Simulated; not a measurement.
# SrGaSnH: scans of the energy surface, part 2 of 3

Aim: for SrGaSnH, break the symmetry and see whether a relaxation comes back.

DFT PBE, scalar-relativistic, plane waves, PAW. The steps go on from the part before.

## 6. Relaxation of the disturbed structure

The input, input.yaml:

```yaml
crystal:
  lattice:
    - [4.4855485545, 0.0, 0.0]
    - [-2.2427742772, 3.8845989981, 0.0]
    - [0.0, 0.0, 5.1825392214]
  atoms:
    - { symbol: Sr, position: [-0.0849356501, -0.225197108, 1.032369045] }
    - { symbol: Ga, position: [0.69497855, 0.408399036, 0.5892455185] }
    - { symbol: Sn, position: [0.3616452167, 0.7417323693, 0.4411919696] }
    - { symbol: H, position: [0.69497855, 0.408399036, 0.9264934669] }
basis:
  ecutwfc: 420
kpoints:
  mp_grid: { grid: [6, 6, 6] }
hamiltonian:
  xc: pbe
scf:
  occupations: { method: gaussian, width: 0.03 }
output:
  forces: true
  stress: true
  eigenvalues: true
relax:
  adjacent_minimum: "off"
  f_tol: 0.01
  max_steps: 80
  cell: { stress_tol: 0.1 }
```

Command:

```console
> dft run input.yaml --threads 1 --pin off --max-ram 2560MiB --backend cpu --events-out ev --progress --plain --runs-dir out
```

What it wrote:

```text
Warning: RAYON_NUM_THREADS=1 ignored (pool sized by the plan → 1); use --threads N
Engine: dft, aarch64-unknown-linux-gnu
Pseudopotentials: kind: paw
Pseudopotential: Sr, paw, valence charge 10, recommended cutoff 420 eV (normal), Sr.paw
Pseudopotential: Ga, paw, valence charge 13, recommended cutoff 420 eV (normal), Ga.paw
Pseudopotential: Sn, paw, valence charge 14, recommended cutoff 420 eV (normal), Sn.paw
Pseudopotential: H, paw, valence charge 1, recommended cutoff 420 eV (normal), H.paw
Functional definition: PBE
  parameter kappa = 0.804
  parameter beta = 0.06672455060314922
  exchange = pbe_x(kappa = kappa, mu = beta*pi^2/3)
  correlation = pbe_c(beta = beta)
Crystal: 4 atoms, lattice volume = 90.303 Å³
Basis set: ecut = 420 eV, 1811 PW (Γ), exchange–correlation on 60×60×72 points (8 copies of the dense FFT grid, shifted against one another)
Bands: 23, of which v1, the nominal top of the filled ones, is band 19 counted from 1 (18 counted from 0)
Symmetry: 1 space group operations
Space group: P1 (ITA 1), of the structure as read, at distance tolerance 4.5e-5 Å
k-points: 112 of 216 (time reversal used)
Non-local potential: Sr, projectors of the file, l = 0: 3, l = 1: 2, l = 2: 2
Non-local potential: Ga, projectors of the file, l = 0: 2, l = 1: 2, l = 2: 3, l = 3: 1
Non-local potential: Sn, projectors of the file, l = 0: 2, l = 1: 2, l = 2: 2, l = 3: 2
Non-local potential: H, projectors of the file, l = 0: 2, l = 1: 1
PAW form: soft (Blöchl's): semilocal exchange-correlation on the pseudo side does not see the compensation charge
PAW one-centre angular grid: Sr, 110 points (default); XC on 64 Gauss nodes
PAW one-centre angular grid: Ga, 590 points (default); XC on 64 Gauss nodes
PAW one-centre angular grid: Sn, 590 points (default); XC on 64 Gauss nodes
PAW one-centre angular grid: H, 110 points (default); XC on 64 Gauss nodes
Initial density: superposition of atomic densities (neutral atoms: chi_scale 0, normalization atom), corrected by the library's trained network
Initial wavefunctions: pseudopotential atomic-orbital guess
Functional: x = pbe(κ = 0.804, μ = 0.2195149727645171), c = pbe(β = 0.06672455060314922)
SCF iter   1: F=—  HF=-13365.614032 eV  |F-HF|=—  |Δ(HF+E_count)|=         —  Δρ=3.72e-3  dr2=1.74e-2  ethr=1.77e-3  ⟨swp⟩=7.6  Hψ=15441  notcnv=0
preconditioner: auto → Resta (q_TF=auto, 2.362 Å⁻¹)  ε∞=3.0  [insulator: Δε(μ)=0.357 eV  Ē_g=16.412 eV  σ=0.030 eV  W_gap=1.00  n_scr=20 (ndim 8)  ℏωp=23.4 eV  f_vac=0.003  D(μ)=0.00/eV (n_scr^D=0)  ε∞_Penn≈3.0]
SCF iter   2: F=—  HF=-13365.612331 eV  |F-HF|=—  |Δ(HF+E_count)|=   1.70e-3  Δρ=1.79e-3  dr2=3.38e-3  ethr=4.57e-5  ⟨swp⟩=2.1  Hψ=5941  notcnv=0
SCF iter   3: F=—  HF=-13365.612525 eV  |F-HF|=—  |Δ(HF+E_count)|=   1.95e-4  Δρ=6.15e-4  dr2=4.04e-4  ethr=8.89e-6  ⟨swp⟩=2.0  Hψ=4768  notcnv=0
SCF iter   4: F=—  HF=-13365.612539 eV  |F-HF|=—  |Δ(HF+E_count)|=   1.41e-5  Δρ=1.87e-4  dr2=3.14e-5  ethr=1.06e-6  ⟨swp⟩=2.0  Hψ=4592  notcnv=0
SCF iter   5: F=—  HF=-13365.612541 eV  |F-HF|=—  |Δ(HF+E_count)|=   1.18e-6  Δρ=9.33e-5  dr2=6.54e-6  ethr=8.27e-8  ⟨swp⟩=2.6  Hψ=4489  notcnv=0
SCF iter   6: F=—  HF=-13365.612538 eV  |F-HF|=—  |Δ(HF+E_count)|=   2.40e-6  Δρ=3.03e-5  dr2=8.01e-7  ethr=1.72e-8  ⟨swp⟩=2.0  Hψ=3696  notcnv=0
SCF iter   7: F=-13365.612539 eV  HF=-13365.612539 eV  |F-HF|=5.52e-8  |Δ(HF+E_count)|=   5.93e-7  Δρ=7.35e-6  dr2=4.80e-8  ethr=2.63e-10  ⟨swp⟩=4.2  Hψ=12856  notcnv=0
SCF 1 converged in 7 iterations: F = -13365.612539 eV  dr2 = 4.80e-8
relax step   1: F+E_penalty+E_count = -13365.61253892 eV  Δ(F+E_penalty+E_count) = +0.000e0 eV  max|allowed force component| = 9.547e0 eV/Å  Δτ_max = 0.0000 Å  P = +13.132 GPa  Ω = 90.303 Å³  (7 SCF iters, dr2 threshold 1.00e-7 eV, accepted)
Crystal: 4 atoms, lattice volume = 93.139 Å³
Basis set: ecut = 420 eV, 1835 PW (Γ), exchange–correlation on 60×60×72 points (8 copies of the dense FFT grid, shifted against one another)
Initial density: handed on by an earlier stage of this run
Initial wavefunctions: those handed on with the density
iter 1 solved again at ethr=5.27e-4 eV; its pass at ethr=3.10e-3 eV (dr2=2.00e-1 eV) is discarded
SCF iter   1: F=—  HF=-13367.935499 eV  |F-HF|=—  |Δ(HF+E_count)|=         —  Δρ=1.53e-2  dr2=1.96e-1  ethr=5.27e-4  ⟨swp⟩=1.0  Hψ=18571  notcnv=0
preconditioner: auto → Resta (q_TF=auto, 2.350 Å⁻¹)  ε∞=3.0  [insulator: Δε(μ)=0.410 eV  Ē_g=16.501 eV  σ=0.030 eV  W_gap=1.00  n_scr=20 (ndim 8)  ℏωp=23.1 eV  f_vac=0.000  D(μ)=0.00/eV (n_scr^D=0)  ε∞_Penn≈3.0]
SCF iter   2: F=—  HF=-13367.888711 eV  |F-HF|=—  |Δ(HF+E_count)|=   4.68e-2  Δρ=6.98e-3  dr2=3.22e-2  ethr=5.17e-4  ⟨swp⟩=2.7  Hψ=3529  notcnv=0
SCF iter   3: F=—  HF=-13367.883741 eV  |F-HF|=—  |Δ(HF+E_count)|=   4.97e-3  Δρ=1.28e-3  dr2=8.38e-4  ethr=8.47e-5  ⟨swp⟩=3.0  Hψ=4939  notcnv=0
SCF iter   4: F=—  HF=-13367.884041 eV  |F-HF|=—  |Δ(HF+E_count)|=   2.99e-4  Δρ=3.71e-4  dr2=1.07e-4  ethr=2.21e-6  ⟨swp⟩=2.0  Hψ=5048  notcnv=0
SCF iter   5: F=—  HF=-13367.884008 eV  |F-HF|=—  |Δ(HF+E_count)|=   3.33e-5  Δρ=1.27e-4  dr2=1.47e-5  ethr=2.81e-7  ⟨swp⟩=2.0  Hψ=3696  notcnv=0
SCF iter   6: F=—  HF=-13367.884006 eV  |F-HF|=—  |Δ(HF+E_count)|=   1.58e-6  Δρ=5.30e-5  dr2=2.63e-6  ethr=3.86e-8  ⟨swp⟩=2.0  Hψ=3728  notcnv=0
SCF iter   7: F=-13367.884008 eV  HF=-13367.884008 eV  |F-HF|=1.21e-7  |Δ(HF+E_count)|=   2.28e-6  Δρ=1.46e-5  dr2=2.15e-7  ethr=1.05e-9  ⟨swp⟩=5.1  Hψ=13749  notcnv=0
SCF 2 converged in 7 iterations: F = -13367.884008 eV  dr2 = 2.15e-7
relax step   2: F+E_penalty+E_count = -13367.88400835 eV  Δ(F+E_penalty+E_count) = -2.271e0 eV  max|allowed force component| = 3.561e0 eV/Å  Δτ_max = 0.1944 Å  P = +5.399 GPa  Ω = 93.139 Å³  energy of the carried Pulay correction = -8.107e-4 eV  (7 SCF iters, dr2 threshold 4.00e-7 eV, accepted)
Crystal: 4 atoms, lattice volume = 95.406 Å³
Basis set: ecut = 420 eV, 1871 PW (Γ), exchange–correlation on 60×60×72 points (8 copies of the dense FFT grid, shifted against one another)
iter 1 solved again at ethr=2.96e-4 eV; its pass at ethr=3.10e-3 eV (dr2=1.13e-1 eV) is discarded
SCF iter   1: F=—  HF=-13368.552788 eV  |F-HF|=—  |Δ(HF+E_count)|=         —  Δρ=9.26e-3  dr2=1.14e-1  ethr=2.96e-4  ⟨swp⟩=1.3  Hψ=18585  notcnv=0
preconditioner: auto → Resta (q_TF=auto, 2.340 Å⁻¹)  ε∞=2.9  [insulator: Δε(μ)=0.336 eV  Ē_g=16.479 eV  σ=0.030 eV  W_gap=1.00  n_scr=20 (ndim 8)  ℏωp=22.8 eV  f_vac=0.000  D(μ)=0.00/eV (n_scr^D=0)  ε∞_Penn≈2.9]
SCF iter   2: F=—  HF=-13368.523693 eV  |F-HF|=—  |Δ(HF+E_count)|=   2.91e-2  Δρ=4.59e-3  dr2=2.38e-2  ethr=2.96e-4  ⟨swp⟩=2.6  Hψ=4081  notcnv=0
SCF iter   3: F=—  HF=-13368.517576 eV  |F-HF|=—  |Δ(HF+E_count)|=   6.12e-3  Δρ=9.28e-4  dr2=5.77e-4  ethr=6.26e-5  ⟨swp⟩=3.0  Hψ=4886  notcnv=0
SCF iter   4: F=—  HF=-13368.517519 eV  |F-HF|=—  |Δ(HF+E_count)|=   5.69e-5  Δρ=4.58e-4  dr2=1.54e-4  ethr=1.52e-6  ⟨swp⟩=2.0  Hψ=4119  notcnv=0
SCF iter   5: F=—  HF=-13368.517419 eV  |F-HF|=—  |Δ(HF+E_count)|=   9.96e-5  Δρ=1.04e-4  dr2=9.70e-6  ethr=4.05e-7  ⟨swp⟩=2.0  Hψ=3671  notcnv=0
SCF iter   6: F=—  HF=-13368.517424 eV  |F-HF|=—  |Δ(HF+E_count)|=   5.07e-6  Δρ=3.73e-5  dr2=1.10e-6  ethr=2.55e-8  ⟨swp⟩=2.1  Hψ=4036  notcnv=0
SCF iter   7: F=-13368.517425 eV  HF=-13368.517425 eV  |F-HF|=2.41e-8  |Δ(HF+E_count)|=   9.68e-7  Δρ=7.07e-6  dr2=5.14e-8  ethr=1.05e-9  ⟨swp⟩=7.6  Hψ=13720  notcnv=0
SCF 3 converged in 7 iterations: F = -13368.517425 eV  dr2 = 5.14e-8
relax step   3: F+E_penalty+E_count = -13368.51742505 eV  Δ(F+E_penalty+E_count) = -6.334e-1 eV  max|allowed force component| = 2.075e0 eV/Å  Δτ_max = 0.1944 Å  P = +1.785 GPa  Ω = 95.406 Å³  energy of the carried Pulay correction = -1.441e-3 eV  (7 SCF iters, dr2 threshold 4.00e-7 eV, accepted)
[... 12 lines left out ...]
relax step   4: F+E_penalty+E_count = -13368.87413934 eV  Δ(F+E_penalty+E_count) = -3.567e-1 eV  max|allowed force component| = 1.061e0 eV/Å  Δτ_max = 0.1946 Å  P = +0.193 GPa  Ω = 94.354 Å³  energy of the carried Pulay correction = -1.150e-3 eV  (7 SCF iters, dr2 threshold 4.00e-7 eV, accepted)
[... 12 lines left out ...]
relax step   5: F+E_penalty+E_count = -13369.05642991 eV  Δ(F+E_penalty+E_count) = -1.823e-1 eV  max|allowed force component| = 5.428e-1 eV/Å  Δτ_max = 0.2000 Å  P = +0.401 GPa  Ω = 89.718 Å³  energy of the carried Pulay correction = +1.705e-4 eV  (7 SCF iters, dr2 threshold 4.00e-7 eV, accepted)
[... 12 lines left out ...]
relax step   6: F+E_penalty+E_count = -13369.12003436 eV  Δ(F+E_penalty+E_count) = -6.360e-2 eV  max|allowed force component| = 1.168e-1 eV/Å  Δτ_max = 0.1538 Å  P = +0.063 GPa  Ω = 89.796 Å³  energy of the carried Pulay correction = +1.477e-4 eV  (7 SCF iters, dr2 threshold 4.00e-7 eV, accepted)
[... 11 lines left out ...]
relax step   7: F+E_penalty+E_count = -13369.12388487 eV  Δ(F+E_penalty+E_count) = -3.851e-3 eV  max|allowed force component| = 2.605e-2 eV/Å  Δτ_max = 0.0199 Å  P = -0.064 GPa  Ω = 90.128 Å³  energy of the carried Pulay correction = +5.097e-5 eV  (6 SCF iters, dr2 threshold 4.00e-7 eV, accepted)
[... 9 lines left out ...]
relax step   8: F+E_penalty+E_count = -13369.12406352 eV  Δ(F+E_penalty+E_count) = -1.786e-4 eV  max|allowed force component| = 6.105e-3 eV/Å  Δτ_max = 0.0049 Å  P = -0.044 GPa  Ω = 90.174 Å³  energy of the carried Pulay correction = +3.758e-5 eV  (5 SCF iters, dr2 threshold 4.24e-8 eV, accepted)
Basis set: ecut = 420 eV, 1811 PW (Γ), exchange–correlation on 64×64×72 points (8 copies of the dense FFT grid, shifted against one another)
Initial wavefunctions: pseudopotential atomic-orbital guess (no wavefunctions were taken with the density)
iter 1 solved again at ethr=7.20e-7 eV; its pass at ethr=3.10e-3 eV (dr2=2.74e-4 eV) is discarded
SCF iter   1: F=—  HF=-13369.124026 eV  |F-HF|=—  |Δ(HF+E_count)|=         —  Δρ=7.12e-6  dr2=3.25e-8  ethr=7.20e-7  ⟨swp⟩=3.5  Hψ=22383  notcnv=0
eigensolver tolerance schedule: the retry pair's looser diagonalisation over-reported the residual by 8429.24 of it (diagonalisation noise at an unbounded share of the residual, at the tolerance the schedule requests for it); recorded, not acted on — ethr = c·dr2/N_el stays at c = 1.0e-1
preconditioner: auto → Resta (q_TF=auto, 2.362 Å⁻¹)  ε∞=3.0  [insulator: Δε(μ)=0.383 eV  Ē_g=16.609 eV  σ=0.030 eV  W_gap=1.00  n_scr=20 (ndim 8)  ℏωp=23.5 eV  f_vac=0.000  D(μ)=0.00/eV (n_scr^D=0)  ε∞_Penn≈3.0]
SCF iter   2: F=—  HF=-13369.124027 eV  |F-HF|=—  |Δ(HF+E_count)|=   3.00e-7  Δρ=4.55e-6  dr2=1.41e-8  ethr=8.54e-11  ⟨swp⟩=3.8  Hψ=7102  notcnv=0
SCF iter   3: F=—  HF=-13369.124027 eV  |F-HF|=—  |Δ(HF+E_count)|=   5.71e-9  Δρ=2.03e-6  dr2=3.85e-9  ethr=3.70e-11  ⟨swp⟩=2.0  Hψ=4315  notcnv=0
SCF iter   4: F=—  HF=-13369.124027 eV  |F-HF|=—  |Δ(HF+E_count)|=   2.78e-9  Δρ=8.49e-7  dr2=5.66e-10  ethr=1.01e-11  ⟨swp⟩=3.0  Hψ=4591  notcnv=0
SCF iter   5: F=-13369.124027 eV  HF=-13369.124027 eV  |F-HF|=1.20e-10  |Δ(HF+E_count)|=  1.53e-10  Δρ=5.54e-7  dr2=1.58e-10  ethr=1.00e-12  ⟨swp⟩=6.5  Hψ=12362  notcnv=0
SCF 9 converged in 5 iterations: F = -13369.124027 eV  dr2 = 1.58e-10
relax step   9: F+E_penalty+E_count = -13369.12402672 eV  Δ(F+E_penalty+E_count) = +3.680e-5 eV  max|allowed force component| = 6.018e-3 eV/Å  Δτ_max = 0.0000 Å  P = -0.049 GPa  Ω = 90.174 Å³  stress off target by 6.75e-2 GPa  SCF on the basis re-selected at this cell (its energy is not comparable with the rows above)  (5 SCF iters)
basis re-selected at this cell: Δ(F+E_penalty+E_count) = +3.680e-5 eV, ΔP = -0.006 GPa vs the last step (what re-selecting the basis moved, of the pressure what is left beyond the Pulay correction that the steps carried, after the strain that the cell walked since its last selection, with what the two solves' SCF thresholds leave and, on support functions, any second-order correction that the steps lacked; it is no measure of the basis error at this ecutwfc). The dense FFT grid was sized anew with the basis: this SCF ran on 32×32×36 points, the steps before it on 30×30×36, so part of this shift can come from that change (see relax.cell in the input reference). This SCF's stress stands 6.75e-2 GPa from its target on what of the cell is left free (relax.cell.stress_tol is 1.00e-1 GPa) and its largest allowed force component is 6.02e-3 eV/Å (relax.f_tol is 1.00e-2 eV/Å): within both
SCF converged after 5 iterations
Free energy (F): -13369.124027 eV
Harris-Foulkes:  -13369.124027 eV  (|F-HF|=1.20e-10)
Internal energy: -13369.124027 eV  (E = F + TS)
E sigma→0 (E₀):  -13369.124027 eV
Fermi energy:    8.630215 eV
--- Per-component energies (eV) ---
  E_band       = -260.310411
  E_kinetic    = 561.279877
  E_local      = -3917.805189  (includes V_loc(G=0)·N_el)
  E_nonlocal   = 594.032029
  E_hartree    = 1819.166031
  E_xc         = -633.793502
  E_vxc        = -327.746024  (∫ρ·V_xc dr)
  E_paw        = -8820.639433  (= ΣΔE_a)
  E_vpaw       = -808.401675  (= ΣTr[D̂ρ^β])
  E_aug_tail   = -0.001289  (compensation charges beyond the density's cutoff)
  E_ewald      = -2971.362551
  E_smearing   = -0.000000  (= −TS)
  E_closure    = 0.000000  (closes the sum)
  Σ components = -13369.124027   (vs F -13369.124027, Δ=0.00e0)
--- Forces (eV/Å), atoms counted from 1 ---
  atom   1  Sr    -0.00004973     0.00010314     0.00133064
  atom   2  Ga     0.00026200    -0.00055464    -0.00601848
  atom   3  Sn    -0.00024578    -0.00014585     0.00565287
  atom   4  H      0.00003355     0.00059794    -0.00096533
  max |Σ_I F_I| component: 5.85e-7 eV/Å
--- Stress (GPa, compression-positive) ---
       -0.066733      -0.001054      -0.000423
       -0.001054      -0.065475      -0.005347
       -0.000423      -0.005347      -0.015980
  P = ⅓ Tr σ = -0.0494 GPa (-0.494 kbar)
--- Band table (eV; the first three rows and the last of 112) ---
  k-point 0: bands = ["-27.4428", "-12.6135", "-12.6135", "-12.5396", "-12.5395", "-12.5264", "-9.5219", "-9.3987", "-9.3987", "-6.5967", "-6.5370", "-6.5370", "-6.5087", "-6.5087", "-1.3240", "3.5738", "6.5225", "7.8382", "7.8393", "9.1066", "11.3471", "11.3475", "11.7478"]
  k-point 1: bands = ["-27.4427", "-12.6134", "-12.6134", "-12.5398", "-12.5398", "-12.5260", "-9.5300", "-9.3981", "-9.3981", "-6.5957", "-6.5373", "-6.5373", "-6.5086", "-6.5086", "-1.2135", "3.1566", "6.8900", "7.9495", "7.9506", "9.2299", "10.7725", "10.7728", "11.7464"]
  k-point 2: bands = ["-27.4424", "-12.6132", "-12.6132", "-12.5404", "-12.5403", "-12.5253", "-9.5462", "-9.3970", "-9.3969", "-6.5936", "-6.5377", "-6.5377", "-6.5086", "-6.5086", "-0.9555", "2.4430", "7.5839", "8.2334", "8.2346", "9.1956", "10.1275", "10.1278", "11.2759"]
  k-point 111: bands = ["-27.4369", "-12.6172", "-12.6044", "-12.5436", "-12.5407", "-12.5189", "-9.5259", "-9.5184", "-9.4212", "-6.5794", "-6.5469", "-6.5288", "-6.5123", "-6.5030", "0.5772", "2.0331", "4.1215", "6.5388", "6.6055", "9.6223", "11.0044", "12.2276", "12.6147"]
--- Relaxed structure (8 steps of the walk, 8 accepted, 1 SCFs on fresh bases) ---
  F+E_penalty+E_count = -13369.12402672 eV   max|allowed force component| = 6.018e-3 eV/Å   (the final SCF, on the basis selected at the relaxed cell)
  cell:  # Å, volume = 90.1741 Å³
    - [4.490769329740909, 7.103690103780465e-5, 7.747180228566174e-5]
    - [-2.2453231450594915, 3.8887796584061762, 0.00047525199826347426]
    - [8.950982227027593e-5, 0.0006857239188128746, 5.16349664414264]
  atoms:
    - { symbol: Sr, position: [-6.99270562081814e-7, -8.912120084423415e-6, 0.998942427501246] }
    - { symbol: Ga, position: [0.6666923967072927, 0.33338978024904925, 0.6005160370547737] }
    - { symbol: Sn, position: [0.33337362304231133, 0.666735203835194, 0.4515328359159909] }
    - { symbol: H, position: [0.6666013461209578, 0.3332172613358409, 0.9383086995279892] }
```

Wall time 7.9 min (1 thread of Arm Neoverse N1, shared host); peak memory 0.52 GiB.

Step by step:

| step | E - E(step 1) (eV/cell) | largest force component (eV/Å) | pressure (GPa) | volume (Å³) |
| --- | --- | --- | --- | --- |
| 1 | 0.0000 | 9.5466 | 13.13 | 90.30 |
| 2 | -2.2715 | 3.5607 | 5.40 | 93.14 |
| 3 | -2.9049 | 2.0746 | 1.78 | 95.41 |
| 4 | -3.2616 | 1.0609 | 0.19 | 94.35 |
| 5 | -3.4439 | 0.5428 | 0.40 | 89.72 |
| 6 | -3.5075 | 0.1168 | 0.06 | 89.80 |
| 7 | -3.5113 | 0.0260 | -0.06 | 90.13 |
| 8 | -3.5115 | 0.0061 | -0.04 | 90.17 |
| 9 | -3.5115 | 0.0060 | -0.05 | 90.17 |

Step 1 is the start. Step 9 repeats the geometry before it on a plane-wave basis chosen anew for that cell, so its energy need not be comparable with the rows above.

|  | before | after | change |
| --- | --- | --- | --- |
| a (Å) | 4.486 | 4.491 | +0.1 % |
| b (Å) | 4.486 | 4.490 | +0.1 % |
| c (Å) | 5.183 | 5.163 | -0.4 % |
| α (°) | 90.00 | 89.99 | 0.0 % |
| volume (Å³/atom) | 22.58 | 22.54 | -0.1 % |
| shortest distance (Å) | 1.534 | 1.744 | +13.7 % |
| space group (0.01 Å) | P1 | P3m1 | changed |

(Part 2 of 3 ends here.)
